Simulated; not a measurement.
# SnPt: response to strain

Aim: deform SnPt (zz strain of +2 %) and compute stress, forces and field gradients with LAPW, PAW and all-electron datasets made for the crystal.

Program: an electronic-structure code. Level of theory: DFT PBEsol, scalar-relativistic. These are calculated values, not measurements.

## (1) The system as given

Symmetry: P6_3/mmc, No. 194, hexagonal system. The conventional cell has a = 4.101 Å, b = 4.101 Å, c = 5.441 Å, α = 90.00°, β = 90.00°, γ = 120.00°. Sn (site symmetry -6m2) has 6 Pt at 2.73 Å in its first shell of neighbours. Pt (site symmetry -3m) is surrounded by 2 Pt at 2.72 Å and 6 Sn at 2.73 Å.

Coordinates:

```xyz
4
Lattice="4.1014 0.0000 0.0000 -2.0507 3.5519 0.0000 0.0000 0.0000 5.4405" Properties=species:S:1:pos:R:3 pbc="T T T"
Sn    0.0000    2.3679    1.3601
Sn    2.0507    1.1840    4.0804
Pt    0.0000    0.0000    0.0000
Pt    0.0000    0.0000    2.7203
```

Atoms are numbered in the order of the input: Sn1, Sn2, Pt3, Pt4.

## (2) After the deformation

Space group P6_3/mmc before, P6_3/mmc after.

## (3) All-electron LAPW

Contents of input.yaml:

```yaml
crystal:
  lattice:
    - [4.1014014761, 0.0, 0.0]
    - [-2.0507007381, 3.5519178694, 0.0]
    - [0.0, 0.0, 5.54931]
  atoms:
    - { symbol: Sn, position: [0.3333333333, 0.6666666667, 0.25] }
    - { symbol: Sn, position: [0.6666666667, 0.3333333333, 0.75] }
    - { symbol: Pt, position: [0.0, 0.0, 0.0] }
    - { symbol: Pt, position: [0.0, 0.0, 0.5] }
kpoints:
  mp_grid: { grid: [9, 9, 6] }
  band_path:
    path:
      - [0.0, 0.0, 0.0]
      - [0.5, 0.0, 0.0]
      - [0.3333333333, 0.3333333333, 0.0]
      - [0.0, 0.0, 0.0]
      - [0.0, 0.0, 0.5]
      - [0.5, 0.0, 0.5]
      - [0.3333333333, 0.3333333333, 0.5]
      - [0.0, 0.0, 0.5]
      - [0.5, 0.0, 0.5]
    npoints: 5
scf:
  occupations: { method: fermi_dirac, width: 0.08 }
hamiltonian:
  xc: pbesol
  pseudopotentials: { kind: all_electron, lapw: { basis_error: 0.0005 } }
output:
  forces: true
  stress: true
  eigenvalues: true
```

Command:

```
> dft run input.yaml --threads 1 --pin off --max-ram 4096MiB --backend cpu --events-out ev --progress --plain --runs-dir out
```

Log:

```text
LAPW: plane waves up to 8.784 Å⁻¹, error target 5.0e-4 eV per atom; small_component_spin mean_spin; Sn in spheres of 1.365 Å, 22 of its electrons in bands, Dirac shells []; Pt in spheres of 1.379 Å, 42 of its electrons in bands, Dirac shells []
Engine: dft
Pseudopotentials: kind: all_electron
Pseudopotential: Sn, LAPW, valence charge 22, Koelling and Harmon's equation, gaussian nucleus
Pseudopotential: Pt, LAPW, valence charge 42, Koelling and Harmon's equation, gaussian nucleus
Functional definition: PBEsol
  exchange = pbesol_x
  correlation = pbesol_c
Crystal: 4 atoms, lattice volume = 80.841 Å³
Basis set: ecut = 293.9957042749697 eV, 915 PW (Γ), exchange–correlation at level 2
Bands: 77, of which v1, the nominal top of the filled ones, is band 64 counted from 1 (63 counted from 0)
Symmetry: 24 space group operations
Space group: P63/mmc (ITA 194), of the structure as read, at distance tolerance 4.3e-5 Å
k-points: 48 of 486
Non-local potential: Sn, projectors of the file, none
Non-local potential: Pt, projectors of the file, none
Initial density: superposition of atomic densities (chi_scale 0.1, normalization cell, long waves kept (reshape's long-wave potential 0.00 eV rms))
Initial wavefunctions: plane waves of lowest kinetic energy (no species holds an atomic orbital)
Functional: x = pbesol(κ = 0.804, μ = 0.12345679012345678), c = pbesol(β = 0.046)
iter 1 solved again at ethr=2.39e-4 eV; its pass at ethr=1.00e-1 eV (dr2=3.06e-1 eV) is discarded
SCF iter   1: F=—  HF=-1337669.402395 eV  |F-HF|=—  |Δ(HF+E_count)|=         —  Δρ=2.46e-2  dr2=3.08e-1  ethr=2.39e-4  ⟨swp⟩=2.8  Hψ=23684  notcnv=0
preconditioner: auto → LDOS  [metal: Δε(μ)=0.077 eV  Ē_g=18.307 eV  σ=0.080 eV  W_gap=0.23  n_scr=34 (ndim 8)  ℏωp=28.6 eV  f_vac=0.070  D(μ)=1.53/eV (n_scr^D=8)  β→1.0]
SCF iter   2: F=—  HF=-1337669.225548 eV  |F-HF|=—  |Δ(HF+E_count)|=   1.77e-1  Δρ=9.29e-3  dr2=1.00e-1  ethr=2.39e-4  ⟨swp⟩=3.0  Hψ=11592  notcnv=0
iter 3 solved again at ethr=2.55e-6 eV; its pass at ethr=7.83e-5 eV (dr2=3.26e-3 eV) is discarded
SCF iter   3: F=—  HF=-1337668.712039 eV  |F-HF|=—  |Δ(HF+E_count)|=   5.14e-1  Δρ=2.73e-3  dr2=3.26e-3  ethr=2.55e-6  ⟨swp⟩=2.0  Hψ=18912  notcnv=0
SCF iter   4: F=—  HF=-1337668.691801 eV  |F-HF|=—  |Δ(HF+E_count)|=         —  Δρ=1.05e-3  dr2=5.16e-4  ethr=2.55e-6  ⟨swp⟩=2.0  Hψ=10618  notcnv=0
the basis was enlarged: its passes take 1015.6 KiB over the memory plan, 1 of 1 planned eigensolver slots
SCF iter   5: F=—  HF=-1337668.691625 eV  |F-HF|=—  |Δ(HF+E_count)|=   1.76e-4  Δρ=2.27e-4  dr2=2.66e-5  ethr=4.03e-7  ⟨swp⟩=2.0  Hψ=10619  notcnv=0
SCF iter   6: F=—  HF=-1337668.691644 eV  |F-HF|=—  |Δ(HF+E_count)|=   1.86e-5  Δρ=4.88e-5  dr2=2.14e-6  ethr=2.08e-8  ⟨swp⟩=2.5  Hψ=10659  notcnv=0
SCF iter   7: F=-1337668.691639 eV  HF=-1337668.691639 eV  |F-HF|=5.12e-8  |Δ(HF+E_count)|=   4.28e-6  Δρ=1.39e-5  dr2=8.61e-8  ethr=1.67e-9  ⟨swp⟩=2.0  Hψ=10619  notcnv=0
SCF 1 converged in 7 iterations: F = -1337668.691639 eV  dr2 = 8.61e-8
NSCF: frozen V_eff on 41 k-points
SCF converged after 7 iterations
Free energy (F): -1337668.691639 eV
Harris-Foulkes:  -1337668.691639 eV  (|F-HF|=5.12e-8)
Internal energy: -1337668.660491 eV  (E = F + TS)
E sigma→0 (E₀):  -1337668.676065 eV
Entropy (-TS):   -0.031149 eV (-7.787 meV/atom)
Fermi energy:    19.898446 eV
--- Per-component energies (eV) ---
  E_band       = -8509.892104
  E_kinetic    = 1490737.526907
  E_xc         = -27954.738639
  E_electrostatic = -2800451.448759  (all electrons and nuclei)
  E_smearing   = -0.031149  (= −TS)
  E_closure    = 0.000000  (closes the sum)
  E_atoms      = -1337643.959137  (free atoms, spherical and without spin; not in F)
  Σ components = -1337668.691639   (vs F -1337668.691639, Δ=0.00e0)
  Basis errors (estimates in eV, not in F): energy 1.7e-4 per atom: plane waves 1.4e-4 (8.0e-5 summed), levels above the bands 4.1e-65, relativity 5.1e-9, radial functions 2.2e-5, core shells 1.2e-7; eigenvalues (radial functions only) 1.2e-6; not estimated: angular momenta, meshes, grids; target (lapw.basis_error) 5.0e-4; muffin-tin radii Sn 1.365 Å, Pt 1.379 Å
--- Forces (eV/Å), atoms counted from 1 ---
  atom   1  Sn     0.00000000    -0.00000000     0.00000000
  atom   2  Sn    -0.00000000    -0.00000000     0.00000000
  atom   3  Pt    -0.00000000    -0.00000000     0.00000000
  atom   4  Pt     0.00000000    -0.00000000     0.00000000
  max |Σ_I F_I| component: 2.31e-18 eV/Å
--- Stress (GPa, compression-positive) ---
        0.003530      -0.000000       0.000000
       -0.000000       0.003530       0.000000
        0.000000       0.000000      -4.786434
  P = ⅓ Tr σ = -1.5931 GPa (-15.931 kbar)
--- Band table (eV; the first three rows and the last of 48) ---
  k-point 0: bands = ["-283.3332", "-283.3332", "-283.3332", "-283.3332", "-283.3254", "-283.3254", "-283.2885", "-283.2885", "-283.2885", "-283.2885", "-109.3025", "-109.3024", "-78.7458", "-78.7346", "-65.1528", "-65.1521", "-65.1332", "-65.1332", "-65.1330", "-65.1330", "-47.2998", "-47.2983", "-47.2706", "-47.2706", "-47.2697", "-47.2697", "-47.2656", "-47.2655", "-47.2460", "-47.2460", "-47.2457", "-47.2457", "-47.2423", "-47.2412", "-33.1625", "-32.9169", "-32.9169", "-32.9093", "-32.8928", "-32.8928", "-1.5447", "-1.5447", "-1.5001", "-1.5001", "-1.4858", "-1.4823", "-1.4823", "-1.4731", "-1.4551", "-1.4551", "8.6195", "13.3578", "13.7452", "14.4138", "14.6897", "14.6897", "15.8730", "15.8730", "16.7047", "16.7047", "17.9008", "17.9008", "20.8831", "21.7818", "21.7818", "23.8198", "24.6077", "25.2718", "25.2718", "25.7711", "26.6129", "26.6129", "28.6584", "28.8187", "28.8187", "30.2499", "30.7977"]
  k-point 1: bands = ["-283.3332", "-283.3332", "-283.3332", "-283.3332", "-283.3254", "-283.3254", "-283.2885", "-283.2885", "-283.2885", "-283.2885", "-109.3025", "-109.3024", "-78.7451", "-78.7354", "-65.1527", "-65.1522", "-65.1331", "-65.1331", "-65.1330", "-65.1330", "-47.2997", "-47.2984", "-47.2706", "-47.2706", "-47.2698", "-47.2698", "-47.2655", "-47.2655", "-47.2460", "-47.2460", "-47.2457", "-47.2457", "-47.2422", "-47.2413", "-33.1457", "-32.9265", "-32.9153", "-32.9153", "-32.8944", "-32.8944", "-1.5400", "-1.5400", "-1.5006", "-1.5006", "-1.4848", "-1.4822", "-1.4822", "-1.4738", "-1.4595", "-1.4595", "8.7767", "12.1811", "14.5987", "14.8038", "14.8038", "14.9190", "15.9590", "15.9590", "16.5568", "16.5568", "17.6335", "17.6335", "20.4861", "22.1712", "22.1712", "23.7016", "24.1983", "25.1556", "25.1556", "26.2440", "26.6831", "26.6831", "28.1792", "28.4593", "28.4593", "29.3507", "31.1371"]
  k-point 2: bands = ["-283.3332", "-283.3332", "-283.3332", "-283.3332", "-283.3254", "-283.3254", "-283.2885", "-283.2885", "-283.2885", "-283.2885", "-109.3025", "-109.3024", "-78.7430", "-78.7374", "-65.1526", "-65.1523", "-65.1331", "-65.1331", "-65.1330", "-65.1330", "-47.2994", "-47.2987", "-47.2704", "-47.2704", "-47.2700", "-47.2700", "-47.2655", "-47.2655", "-47.2459", "-47.2459", "-47.2458", "-47.2458", "-47.2420", "-47.2415", "-33.0999", "-32.9733", "-32.9109", "-32.9109", "-32.8988", "-32.8988", "-1.5277", "-1.5277", "-1.5037", "-1.5037", "-1.4820", "-1.4816", "-1.4816", "-1.4757", "-1.4697", "-1.4697", "9.2393", "10.9789", "15.1064", "15.1310", "15.1310", "15.8242", "16.1513", "16.1513", "16.2084", "16.2084", "17.1013", "17.1013", "20.1021", "22.2072", "23.0506", "23.0506", "24.7543", "24.7543", "25.0283", "26.6956", "26.8816", "26.8816", "27.5688", "27.6545", "27.7739", "27.7739", "32.6414"]
  k-point 47: bands = ["-283.3332", "-283.3332", "-283.3332", "-283.3332", "-283.3254", "-283.3254", "-283.2885", "-283.2885", "-283.2885", "-283.2885", "-109.3024", "-109.3024", "-78.7402", "-78.7402", "-65.1525", "-65.1525", "-65.1331", "-65.1331", "-65.1331", "-65.1331", "-47.2990", "-47.2990", "-47.2702", "-47.2702", "-47.2702", "-47.2702", "-47.2656", "-47.2656", "-47.2459", "-47.2459", "-47.2459", "-47.2459", "-47.2418", "-47.2418", "-33.0365", "-33.0365", "-32.9068", "-32.9068", "-32.9063", "-32.9063", "-1.5178", "-1.5178", "-1.5059", "-1.5059", "-1.4781", "-1.4781", "-1.4763", "-1.4763", "-1.4466", "-1.4466", "11.9018", "11.9018", "14.7736", "14.7736", "14.9064", "14.9064", "15.8973", "15.8973", "16.6237", "16.6237", "16.7224", "16.7224", "18.4931", "18.4931", "18.8751", "18.8751", "26.0321", "26.0321", "27.2260", "27.2260", "27.7087", "27.7087", "29.8618", "29.8618", "30.0401", "30.0401", "31.7874"]
```

Wall time 1.9 min (1 thread of Arm Neoverse V1, shared host); peak memory 0.84 GiB.

Read from it: pressure -1.59 GPa; no gap.

## (4) PAW on the default files

Contents of input.yaml:

```yaml
crystal:
  lattice:
    - [4.1014014761, 0.0, 0.0]
    - [-2.0507007381, 3.5519178694, 0.0]
    - [0.0, 0.0, 5.54931]
  atoms:
    - { symbol: Sn, position: [0.3333333333, 0.6666666667, 0.25] }
    - { symbol: Sn, position: [0.6666666667, 0.3333333333, 0.75] }
    - { symbol: Pt, position: [0.0, 0.0, 0.0] }
    - { symbol: Pt, position: [0.0, 0.0, 0.5] }
kpoints:
  mp_grid: { grid: [9, 9, 6] }
scf:
  occupations: { method: fermi_dirac, width: 0.08 }
hamiltonian:
  xc: pbesol
  pseudopotentials: { kind: paw }
output:
  forces: true
  stress: true
  eigenvalues: true
  efg: { contact_densities: true }
```

Command:

```
> dft run input.yaml --threads 1 --pin off --max-ram 4096MiB --backend cpu --events-out ev --progress --plain --runs-dir out
```

Log:

```text
Sn, Pt: output.efg is read without spin–orbit coupling, which moves field gradients at and beside such atoms by some per cent and up to a factor of two; PAW files take it under magnetization.noncollinear and magnetization.spin_orbit
Engine: dft
Pseudopotentials: kind: paw
Pseudopotential: Sn, paw, valence charge 14, recommended cutoff 420 eV (normal)
Pseudopotential: Pt, paw, valence charge 18, recommended cutoff 420 eV (normal)
Functional definition: PBEsol
  exchange = pbesol_x
  correlation = pbesol_c
Crystal: 4 atoms, lattice volume = 80.841 Å³
Basis set: ecut = 420 eV, 1579 PW (Γ), exchange–correlation on 60×60×80 points (8 copies of the dense FFT grid, shifted against one another)
Bands: 39, of which v1, the nominal top of the filled ones, is band 32 counted from 1 (31 counted from 0)
Symmetry: 24 space group operations
Space group: P63/mmc (ITA 194), of the structure as read, at distance tolerance 4.3e-5 Å
k-points: 48 of 486
Non-local potential: Sn, projectors of the file, l = 0: 2, l = 1: 2, l = 2: 2, l = 3: 2
Non-local potential: Pt, projectors of the file, l = 0: 3, l = 1: 2, l = 2: 2, l = 3: 1
PAW form: soft (Blöchl's): semilocal exchange-correlation on the pseudo side does not see the compensation charge
PAW frozen core: Sn, regenerated for the run's functional, and the local potential with it (the file was generated under x = pbe(κ = 0.804, μ = 0.2195149727645171), c = pbe(β = 0.06672455060314922))
PAW frozen core: Pt, regenerated for the run's functional, and the local potential with it (the file was generated under x = pbe(κ = 0.804, μ = 0.2195149727645171), c = pbe(β = 0.06672455060314922))
PAW one-centre angular grid: Sn, 590 points (default); XC on 64 Gauss nodes
PAW one-centre angular grid: Pt, 590 points (default); XC on 64 Gauss nodes
Initial density: superposition of atomic densities (neutral atoms: chi_scale 0, normalization atom), corrected by the library's trained network
Initial wavefunctions: pseudopotential atomic-orbital guess
Functional: x = pbesol(κ = 0.804, μ = 0.12345679012345678), c = pbesol(β = 0.046)
SCF iter   1: F=—  HF=-36669.544531 eV  |F-HF|=—  |Δ(HF+E_count)|=         —  Δρ=5.41e-3  dr2=2.38e-2  ethr=1.77e-3  ⟨swp⟩=6.9  Hψ=7619  notcnv=0  defer=2
preconditioner: auto → LDOS  [metal: Δε(μ)=0.037 eV  Ē_g=15.623 eV  σ=0.080 eV  W_gap=0.11  n_scr=22 (ndim 8)  ℏωp=28.6 eV  f_vac=0.012  D(μ)=1.52/eV (n_scr^D=8)  β→1.0]
SCF iter   2: F=—  HF=-36669.541704 eV  |F-HF|=—  |Δ(HF+E_count)|=   2.83e-3  Δρ=3.65e-3  dr2=1.07e-2  ethr=3.72e-5  ⟨swp⟩=2.0  Hψ=3689  notcnv=0  defer=59
SCF iter   3: F=—  HF=-36669.538123 eV  |F-HF|=—  |Δ(HF+E_count)|=   3.58e-3  Δρ=3.93e-4  dr2=9.81e-5  ethr=1.67e-5  ⟨swp⟩=2.0  Hψ=2958  notcnv=0  defer=59
SCF iter   4: F=—  HF=-36669.538087 eV  |F-HF|=—  |Δ(HF+E_count)|=   3.69e-5  Δρ=6.13e-5  dr2=1.37e-6  ethr=1.53e-7  ⟨swp⟩=2.0  Hψ=3250  notcnv=0  defer=59
iter 5 did not close the SCF: its close was put off for the readings that it lacked (scf_convergence_deferred on its scf_iter line)
SCF iter   5: F=-36669.538087 eV  HF=-36669.538087 eV  |F-HF|=5.30e-8  |Δ(HF+E_count)|=   8.46e-8  Δρ=1.21e-5  dr2=9.61e-8  ethr=2.14e-9  ⟨swp⟩=2.0  Hψ=3369  notcnv=0  defer=59
SCF iter   6: F=-36669.538087 eV  HF=-36669.538087 eV  |F-HF|=3.71e-10  |Δ(HF+E_count)|=   2.72e-9  Δρ=3.17e-6  dr2=4.17e-9  ethr=1.50e-10  ⟨swp⟩=6.9  Hψ=8275  notcnv=0
SCF 1 converged in 6 iterations: F = -36669.538087 eV  dr2 = 4.17e-9
SCF converged after 6 iterations
Free energy (F): -36669.538087 eV
Harris-Foulkes:  -36669.538087 eV  (|F-HF|=3.71e-10)
Internal energy: -36669.506928 eV  (E = F + TS)
E sigma→0 (E₀):  -36669.522507 eV
Entropy (-TS):   -0.031158 eV (-7.790 meV/atom)
Fermi energy:    15.864613 eV
--- Per-component energies (eV) ---
  E_band       = -559.627414
  E_kinetic    = 1655.903494
  E_local      = -5508.786848  (includes V_loc(G=0)·N_el)
  E_nonlocal   = 346.072974
  E_hartree    = 2525.283933
  E_xc         = -1279.725269
  E_vxc        = -800.015615  (∫ρ·V_xc dr)
  E_paw        = -26770.134917  (= ΣΔE_a)
  E_vpaw       = -1303.370695  (= ΣTr[D̂ρ^β])
  E_aug_tail   = 0.000389  (compensation charges beyond the density's cutoff)
  E_ewald      = -7639.264326
  E_core_change = 1.143642  (= ΣΔE_core)
  E_smearing   = -0.031158  (= −TS)
  E_closure    = 0.000000  (closes the sum)
  Σ components = -36669.538087   (vs F -36669.538087, Δ=0.00e0)
--- Forces (eV/Å), atoms counted from 1 ---
  atom   1  Sn     0.00000000    -0.00000000     0.00000000
  atom   2  Sn    -0.00000000     0.00000000     0.00000000
  atom   3  Pt     0.00000000     0.00000000    -0.00000000
  atom   4  Pt     0.00000000     0.00000000     0.00000000
  max |Σ_I F_I| component: 4.63e-18 eV/Å
--- Stress (GPa, compression-positive) ---
        0.020478       0.000000       0.000000
        0.000000       0.020478       0.000000
        0.000000       0.000000      -4.768458
  P = ⅓ Tr σ = -1.5758 GPa (-15.758 kbar)
--- PAW observables at the nuclei: V_zz in 10²¹ V/m², potentials from the cell's mean, atoms counted from 1 ---
  atom   1  Sn V_zz =    +5.731428   η = 0.0000   by run symmetry: allowed
            electrostatic potential = -8180.670088 V   contact ρ = 1234565.157573 e/Å³
  atom   2  Sn V_zz =    +5.731428   η = 0.0000   by run symmetry: allowed
            electrostatic potential = -8180.670088 V   contact ρ = 1234565.157573 e/Å³
  atom   3  Pt V_zz =   -11.734896   η = 0.0000   by run symmetry: allowed
            electrostatic potential = -16120.200702 V   contact ρ = 12069388.348283 e/Å³
  atom   4  Pt V_zz =   -11.734896   η = 0.0000   by run symmetry: allowed
            electrostatic potential = -16120.200702 V   contact ρ = 12069388.348283 e/Å³
--- Band table (eV; the first three rows and the last of 48) ---
  k-point 0: bands = ["-82.7853", "-82.7740", "-37.2060", "-36.9559", "-36.9559", "-36.9529", "-36.9318", "-36.9318", "-5.5781", "-5.5781", "-5.5313", "-5.5313", "-5.5201", "-5.5136", "-5.5136", "-5.5075", "-5.4886", "-5.4886", "4.5857", "9.3237", "9.7116", "10.3787", "10.6555", "10.6555", "11.8394", "11.8394", "12.6711", "12.6711", "13.8659", "13.8659", "16.8471", "17.7498", "17.7498", "19.7876", "20.5749", "21.2374", "21.2374", "21.7380", "22.5822"]
  k-point 1: bands = ["-82.7845", "-82.7748", "-37.1892", "-36.9701", "-36.9543", "-36.9543", "-36.9335", "-36.9335", "-5.5735", "-5.5735", "-5.5320", "-5.5320", "-5.5191", "-5.5135", "-5.5135", "-5.5081", "-5.4929", "-5.4929", "4.7428", "8.1473", "10.5636", "10.7696", "10.7696", "10.8849", "11.9254", "11.9254", "12.5232", "12.5232", "13.5989", "13.5989", "16.4510", "18.1390", "18.1390", "19.6686", "20.1659", "21.1215", "21.1215", "22.2116", "22.6521"]
  k-point 2: bands = ["-82.7824", "-82.7768", "-37.1434", "-37.0168", "-36.9499", "-36.9499", "-36.9379", "-36.9379", "-5.5610", "-5.5610", "-5.5355", "-5.5355", "-5.5163", "-5.5130", "-5.5130", "-5.5100", "-5.5026", "-5.5026", "5.2055", "6.9452", "11.0714", "11.0970", "11.0970", "11.7896", "12.1175", "12.1175", "12.1748", "12.1748", "13.0672", "13.0672", "16.0685", "18.1742", "19.0182", "19.0182", "20.7209", "20.7209", "20.9960", "22.6644", "22.8498"]
  k-point 47: bands = ["-82.7796", "-82.7796", "-37.0801", "-37.0801", "-36.9459", "-36.9459", "-36.9454", "-36.9454", "-5.5515", "-5.5515", "-5.5394", "-5.5394", "-5.5093", "-5.5093", "-5.5076", "-5.5076", "-5.4807", "-5.4807", "7.8677", "7.8677", "10.7400", "10.7400", "10.8737", "10.8737", "11.8633", "11.8633", "12.5888", "12.5888", "12.6891", "12.6891", "14.4587", "14.4587", "14.8414", "14.8414", "21.9978", "21.9978", "23.1953", "23.1953", "23.6762"]
```

It took 9.7 s on 1 thread of Arm Neoverse V1, shared host; peak memory 0.47 GiB.

Result: pressure -1.58 GPa; no gap; Vzz Sn1 5.73 (η = 0.00), Pt3 -11.73 (η = 0.00) (10²¹ V/m²).

(Continued in part 2 of 2.)
